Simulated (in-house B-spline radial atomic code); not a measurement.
# Tl³⁺: ionisation energy by several methods

Aim: the ionisation energy of Tl³⁺ by several methods, each as the difference of two self-consistent energies (Tl³⁺ and the next ion, [Xe] 4f14 5d9).

Method: non-relativistic, several functionals, spin-polarised, exact exchange averaged over the configuration; spherical all-electron atom at the radial basis limit. Code: in-house B-spline radial atomic code version 1.

## 1. What is computed

* element: thallium (Z = 81)
* charge: +3
* electrons: 78
* configuration: [Xe] 4f14 5d10
* nucleus: point

Outer shells as boxes (Hund's rule):

[Xe] 4f14 5d10
```
[Xe] core
4f [↑↓][↑↓][↑↓][↑↓][↑↓][↑↓][↑↓]
5d [↑↓][↑↓][↑↓][↑↓][↑↓]
```

Where spins are not typed, each open shell is filled with up spins first.

## 2. TPSSh, a global hybrid

Settings, as recorded:

```ini
Z = 81
electrons = 78.0
configuration = [Xe] 4f14 5d10
hamiltonian = nr
method = tpssh
spin_polarised = True
exact_exchange = averaged over the configuration
```

On the command line:

```sh
$ python run_scf.py task.json out
```

One command runs all members of the session, one after another, from task.json.

## 3. CAM-B3LYP, a range-separated hybrid

Settings: those of step 2 with these lines changed.

```diff
@@ -4,3 +4,3 @@
 hamiltonian = nr
-method = tpssh
+method = camb3lyp
 spin_polarised = True
```

## 4. LC-ωPBE, a range-separated hybrid

Settings: those of step 3 with these lines changed.

```diff
@@ -4,3 +4,3 @@
 hamiltonian = nr
-method = camb3lyp
+method = lc_wpbe
 spin_polarised = True
```

## 5. M06-2X, a global hybrid

Settings: those of step 4 with these lines changed.

```diff
@@ -4,3 +4,3 @@
 hamiltonian = nr
-method = lc_wpbe
+method = m062x
 spin_polarised = True
```

## 6. HSE06, a range-separated hybrid

Settings: those of step 5 with these lines changed.

```diff
@@ -4,3 +4,3 @@
 hamiltonian = nr
-method = m062x
+method = hse06
 spin_polarised = True
```

## 7. BHandHLYP, a global hybrid

Settings: those of step 6 with these lines changed.

```diff
@@ -4,3 +4,3 @@
 hamiltonian = nr
-method = hse06
+method = bhandhlyp
 spin_polarised = True
```

Q: The tabulated ionisation energy is 51.14 ± 0.04 eV (measured; NIST Atomic Spectra Database). What does each method give, and which comes nearest?

As calculated:

| method | rung | total energy (hartree) | ΔSCF (eV) | −ε highest (eV) | ΔSCF less tabulated (eV) |
| --- | --- | --- | --- | --- | --- |
| TPSSh | global hybrid | -18963.6090 | 52.840 | 46.313 (5d up) | +1.700 |
| M06-2X | global hybrid | -18966.0585 | 52.667 | 49.883 (5d up) | +1.527 |
| BHandHLYP | global hybrid | -18964.5119 | 52.774 | 49.747 (5d up) | +1.634 |
| CAM-B3LYP | range-separated hybrid | -18965.0381 | 52.813 | 49.106 (5d up) | +1.673 |
| LC-ωPBE | range-separated hybrid | -18963.3065 | 52.673 | 50.363 (5d up) | +1.533 |
| HSE06 | range-separated hybrid | -18963.6483 | 52.851 | 47.219 (5d up) | +1.711 |

What this shows: Tables give 51.14 ± 0.04 eV (measured; NIST Atomic Spectra Database) for the ionisation energy. M06-2X misses by +1.527 eV, the least, and HSE06 by +1.711 eV (3.3 %), the most. All methods miss on the same side by much the same amount, which points to something that they share. These runs lack relativity altogether, which can outweigh the gaps between the methods, so the nearest may be so by luck. These runs leave out relativity, which matters at this nuclear charge. Open shells are averaged (over orientations, and over spins where the run is restricted), while tables refer to the lowest levels.

**Sources of the measured values.**

From NIST Atomic Spectra Database: ionisation energy of Tl³⁺ 51.14 ± 0.04 eV.

Time and hardware: 6 timed runs behind this took 1 to 5.2 s of wall time each (median 2.3 s), on one thread (processor not recorded).
